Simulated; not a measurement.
# C₂H₃FSe: single points with varied inputs, part 2 of 2

Gaussian basis; the settings change from run to run.

### Step 7. r2SCAN0/STO-3G

This run has multiplicity 3, coordinates scaled by 0.92, the search for lower states set to full.

File in.yaml:

```yaml
crystal:
  periodic: [false, false, false]
  atoms:
    - {symbol: C, position_ang: [0.130339, 0.619868, -0.050305]}
    - {symbol: C, position_ang: [-0.119593, -0.713565, 0.054403]}
    - {symbol: F, position_ang: [0.533861, -1.205854, 0.964481]}
    - {symbol: Se, position_ang: [-1.109307, -1.624220, -0.830934]}
    - {symbol: H, position_ang: [-0.399868, 1.027645, -0.792208]}
    - {symbol: H, position_ang: [-0.093761, 1.070400, 0.822434]}
    - {symbol: H, position_ang: [1.114634, 0.763074, -0.210006]}
basis:
  gaussian: {orbitals: STO-3G}
magnetization: {spin_polarized: true, initial_magnetization: 2}
hamiltonian: {xc: {name: r2SCAN0}}
scf: {lower_state_search: full}
output: {forces: true}
```

Command:

```sh
$ dft run in.yaml --threads 2 --pin off --events-out ev --progress --plain --max-ram 4352MiB
```

Standard output, cut to the lines that bear on the results:

```text
Functional definition: r2SCAN0
  name "r2SCAN0"
  cite "Bursch, Neugebauer, Ehlert & Grimme, J. Chem. Phys. 156, 134105 (2022) doi:10.1063/5.0086040"
  cite "Furness, Kaplan, Ning, Perdew & Sun, J. Phys. Chem. Lett. 11, 8208 (2020) doi:10.1021/acs.jpclett.0c02405"
  cite "Furness, Kaplan, Ning, Perdew & Sun, J. Phys. Chem. Lett. 11, 9248 (2020) doi:10.1021/acs.jpclett.0c03077"
  parent r2scan
[...]
439 factors; integrals over basis functions are off by at most 4.2e-5 eV
[...]
mean field -69394.49447971 eV, -2550.2006348516 hartree, gradient 6.5e-7 eV, S^2 2.002608; 10 other end points of the search recorded, 0 dependent functions left out
[...]
reference -69394.49448327 eV, -2550.2006349824 hartree; 30, 28 occupied and 6, 8 virtual orbitals, 439 factors
Total energy: -69394.49448327 eV, -2550.2006349824 hartree
Atom 0 at     0.130339     0.619868    -0.050305 Å, force     0.043609     2.791502    -0.776650 eV/Å
Atom 1 at    -0.119593    -0.713565     0.054403 Å, force    -0.590059     3.295146    -1.675057 eV/Å
Atom 2 at     0.533861    -1.205854     0.964481 Å, force     6.866095    -6.005452     9.810720 eV/Å
Atom 3 at    -1.109307    -1.624220    -0.830934 Å, force    -7.378072    -6.456178    -6.698897 eV/Å
Atom 4 at    -0.399868     1.027645    -0.792208 Å, force    -2.421006     2.553126    -3.593558 eV/Å
Atom 5 at    -0.093761     1.070400     0.822434 Å, force    -1.106113     2.635941     3.898226 eV/Å
Atom 6 at     1.114634     0.763074    -0.210006 Å, force     4.585545     1.185915    -0.964784 eV/Å
Dipole moment:     0.011945     0.095545    -0.014438 e Å
```

Wall time 13 s (2 threads of Arm Neoverse V1, shared host).

Largest force 13.396 eV/Å, dipole 0.47 D, ⟨S²⟩ 2.003.

### Step 8. r2SCAN/STO-3G

Options: D4 dispersion.

File in.yaml:

```yaml
crystal:
  periodic: [false, false, false]
  atoms:
    - {symbol: C, position_ang: [0.141673, 0.673769, -0.054679]}
    - {symbol: C, position_ang: [-0.129992, -0.775614, 0.059133]}
    - {symbol: F, position_ang: [0.580284, -1.310711, 1.048349]}
    - {symbol: Se, position_ang: [-1.205769, -1.765457, -0.903189]}
    - {symbol: H, position_ang: [-0.434639, 1.117006, -0.861096]}
    - {symbol: H, position_ang: [-0.101915, 1.163478, 0.893950]}
    - {symbol: H, position_ang: [1.211559, 0.829428, -0.228267]}
basis:
  gaussian: {orbitals: STO-3G}
hamiltonian: {xc: {name: r2SCAN}, dispersion: d4}
output: {forces: true}
```

Same command.

Standard output, cut to the lines that bear on the results:

```text
Functional definition: r2SCAN
  name "r2SCAN"
  cite "Furness, Kaplan, Ning, Perdew & Sun, J. Phys. Chem. Lett. 11, 8208 (2020) doi:10.1021/acs.jpclett.0c02405"
  cite "Furness, Kaplan, Ning, Perdew & Sun, J. Phys. Chem. Lett. 11, 9248 (2020) doi:10.1021/acs.jpclett.0c03077"
  parent r2scan
[...]
436 factors; integrals over basis functions are off by at most 3.9e-5 eV
[...]
mean field -69398.57319648 eV, -2550.3505249281 hartree, gradient 1.0e-5 eV, S^2 0.000000; 0 other end points of the search recorded, 0 dependent functions left out
[...]
reference -69398.57320081 eV, -2550.3505250873 hartree; 29, 29 occupied and 7, 7 virtual orbitals, 436 factors
Total energy: -69398.60274879 eV, -2550.3516109555 hartree
Atom 0 at     0.141673     0.673769    -0.054679 Å, force     0.450898     1.642459     0.039731 eV/Å
Atom 1 at    -0.129992    -0.775614     0.059133 Å, force    -1.818221    -1.984987    -1.534816 eV/Å
Atom 2 at     0.580284    -1.310711     1.048349 Å, force     1.311050    -0.763633     1.759181 eV/Å
Atom 3 at    -1.205769    -1.765457    -0.903189 Å, force     0.055299     0.294070    -0.023030 eV/Å
Atom 4 at    -0.434639     1.117006    -0.861096 Å, force    -0.204075     0.271456    -0.319566 eV/Å
Atom 5 at    -0.101915     1.163478     0.893950 Å, force    -0.112751     0.325512     0.223101 eV/Å
Atom 6 at     1.211559     0.829428    -0.228267 Å, force     0.317800     0.215122    -0.144601 eV/Å
Dipole moment:     0.292342     0.392373     0.224877 e Å
```

Run time: 1.8 s. Hardware: 2 threads of Arm Neoverse V1, shared host.

Largest force 3.099 eV/Å, dipole 2.59 D.

### Step 9. r2SCANh/aug-pcseg-2

Set apart from the defaults: a point charge of 1.00 e beside it.

Changes to in.yaml since step 8:

```diff
@@ -11,4 +11,4 @@
 basis:
-  gaussian: {orbitals: STO-3G}
-hamiltonian: {xc: {name: r2SCAN}, dispersion: d4}
+  gaussian: {orbitals: aug-pcseg-2, point_charges: [{charge: 1.00, position_ang: [5.371, 0.604, -0.742]}]}
+hamiltonian: {xc: {name: r2SCANh}}
 output: {forces: true}
```

Launched as before.

Standard output, cut to the lines that bear on the results:

```text
Functional definition: r2SCANh
  name "r2SCANh"
  cite "Bursch, Neugebauer, Ehlert & Grimme, J. Chem. Phys. 156, 134105 (2022) doi:10.1063/5.0086040"
  cite "Furness, Kaplan, Ning, Perdew & Sun, J. Phys. Chem. Lett. 11, 8208 (2020) doi:10.1021/acs.jpclett.0c02405"
  cite "Furness, Kaplan, Ning, Perdew & Sun, J. Phys. Chem. Lett. 11, 9248 (2020) doi:10.1021/acs.jpclett.0c03077"
  parent r2scan
[...]
1221 factors; their error is unknown
[...]
mean field -70188.63740167 eV, -2579.3848489443 hartree, gradient 2.9e-5 eV, S^2 0.000000; 0 other end points of the search recorded, 0 dependent functions left out
[...]
reference -70188.63742088 eV, -2579.3848496503 hartree; 29, 29 occupied and 237, 237 virtual orbitals, 1221 factors
Total energy: -70188.63742088 eV, -2579.3848496503 hartree
Atom 0 at     0.141673     0.673769    -0.054679 Å, force    -0.063730     0.118946     0.054832 eV/Å
Atom 1 at    -0.129992    -0.775614     0.059133 Å, force    -0.346685    -0.047748    -0.393343 eV/Å
Atom 2 at     0.580284    -1.310711     1.048349 Å, force     0.290549    -0.067898     0.301348 eV/Å
Atom 3 at    -1.205769    -1.765457    -0.903189 Å, force     0.053083     0.046455     0.027269 eV/Å
Atom 4 at    -0.434639     1.117006    -0.861096 Å, force     0.077237    -0.032312     0.089299 eV/Å
Atom 5 at    -0.101915     1.163478     0.893950 Å, force     0.024183    -0.019120    -0.091625 eV/Å
Atom 6 at     1.211559     0.829428    -0.228267 Å, force    -0.054679     0.028867     0.010744 eV/Å
Dipole moment:    -0.047115     0.406836     0.028973 e Å
```

Wall time 19 s (2 threads of Arm Neoverse V1, shared host); peak memory 0.78 GiB.

Largest force 0.526 eV/Å, dipole 1.97 D.

### Step 10. LC-wPBE/x2c-TZVPPall

Set apart from the defaults: atoms shaken by 0.15 Å.

File in.yaml:

```yaml
crystal:
  periodic: [false, false, false]
  atoms:
    - {symbol: C, position_ang: [0.140972, 0.555341, -0.146238]}
    - {symbol: C, position_ang: [-0.159590, -0.771395, -0.137823]}
    - {symbol: F, position_ang: [0.596153, -1.480232, 0.947761]}
    - {symbol: Se, position_ang: [-1.063439, -1.836583, -0.980249]}
    - {symbol: H, position_ang: [-0.391840, 1.408983, -0.864486]}
    - {symbol: H, position_ang: [-0.194659, 0.948546, 1.027939]}
    - {symbol: H, position_ang: [1.238168, 1.104820, -0.076035]}
basis:
  gaussian: {orbitals: x2c-TZVPPall}
hamiltonian: {xc: {name: LC-wPBE}}
output: {forces: true}
```

Launched as before.

Standard output, cut to the lines that bear on the results:

```text
Functional definition: LC-wPBE
  name "LC-wPBE"
  cite "Vydrov & Scuseria, J. Chem. Phys. 125, 234109 (2006) doi:10.1063/1.2409292"
  cite "Heyd & Scuseria, J. Chem. Phys. 120, 7274 (2004) doi:10.1063/1.1668634"
  cite "Ernzerhof & Perdew, J. Chem. Phys. 109, 3313 (1998) doi:10.1063/1.476928"
  cite "Perdew, Burke & Ernzerhof, Phys. Rev. Lett. 77, 3865 (1996) doi:10.1103/PhysRevLett.77.3865"
  parent pbe
[...]
1072 factors; their error is unknown
291 factors; integrals over basis functions are off by at most 3.3e-5 eV
[...]
mean field -70951.93262068 eV, -2607.4354308627 hartree, gradient 6.7e-5 eV, S^2 0.000000; 0 other end points of the search recorded, 0 dependent functions left out
[...]
reference -70951.93262068 eV, -2607.4354308629 hartree; 29, 29 occupied and 154, 154 virtual orbitals, 1072 factors
Total energy: -70951.93262068 eV, -2607.4354308629 hartree
Relativity: scalar
Atom 0 at     0.140972     0.555341    -0.146238 Å, force     1.042888    10.495649     2.785356 eV/Å
Atom 1 at    -0.159590    -0.771395    -0.137823 Å, force     3.266303    -3.523744     3.197330 eV/Å
Atom 2 at     0.596153    -1.480232     0.947761 Å, force    -0.946521     2.051300    -1.516568 eV/Å
Atom 3 at    -1.063439    -1.836583    -0.980249 Å, force    -2.643680    -2.091030    -2.512029 eV/Å
Atom 4 at    -0.391840     1.408983    -0.864486 Å, force     0.885853    -3.198915     1.646180 eV/Å
Atom 5 at    -0.194659     0.948546     1.027939 Å, force     0.656392    -1.094968    -3.228338 eV/Å
Atom 6 at     1.238168     1.104820    -0.076035 Å, force    -2.261235    -2.638292    -0.371932 eV/Å
Dipole moment:     0.000361     0.588203    -0.110521 e Å
```

Wall time 4.5 s (2 threads of Arm Neoverse V1, shared host).

Largest force 10.909 eV/Å, dipole 2.87 D.

### Step 11. All runs side by side

```
               level  charge  multiplicity               geometry  functions  energy (eV)   time
     B97M-V/def2-SVP       0             1                relaxed         89   -70164.126  7.5 s
r2SCAN50/def2-mTZVPP      -1             2                relaxed        113   -70186.723    9 s
      wB97M-V/STO-3G       0             1                relaxed         36   -69400.192  2.9 s
    B2PLYP/def2-SVPD       0             1                relaxed        128   -70162.386   12 s
    CCSD(T)/def2-SVP       0             1  relaxed, point charge         89   -70124.718   71 s
      r2SCAN0/STO-3G       0             3                 scaled         36   -69394.494   13 s
       r2SCAN/STO-3G       0             1                relaxed         36   -69398.603  1.8 s
 r2SCANh/aug-pcseg-2       0             1  relaxed, point charge        266   -70188.637   19 s
LC-wPBE/x2c-TZVPPall       0             1                 shaken        183   -70951.933  4.5 s
```

### Step 12. What came out

What follows sums up all 2 parts.

| quantity | value |
| --- | --- |
| runs | 9 |
| quickest | r2SCAN/STO-3G, 1.8 s |
| slowest | CCSD(T)/def2-SVP, 71 s |
| spread of total energies, same state and geometry | 765.5 eV |
| dipole, same state and geometry | 2.33 to 2.59 D |

Run time spans a factor of 40, from r2SCAN/STO-3G to CCSD(T)/def2-SVP. The jobs differ in tasks and options as well as level. At the PBE0-D4/def2-TZVP geometry and in the same state, runs without warnings or point charges leave forces up to 3.10 eV/Å (r2SCAN/STO-3G), against 10.9 eV/Å where the atoms were moved. At that geometry and state the dipole changes by 11 % between the lowest and highest value.
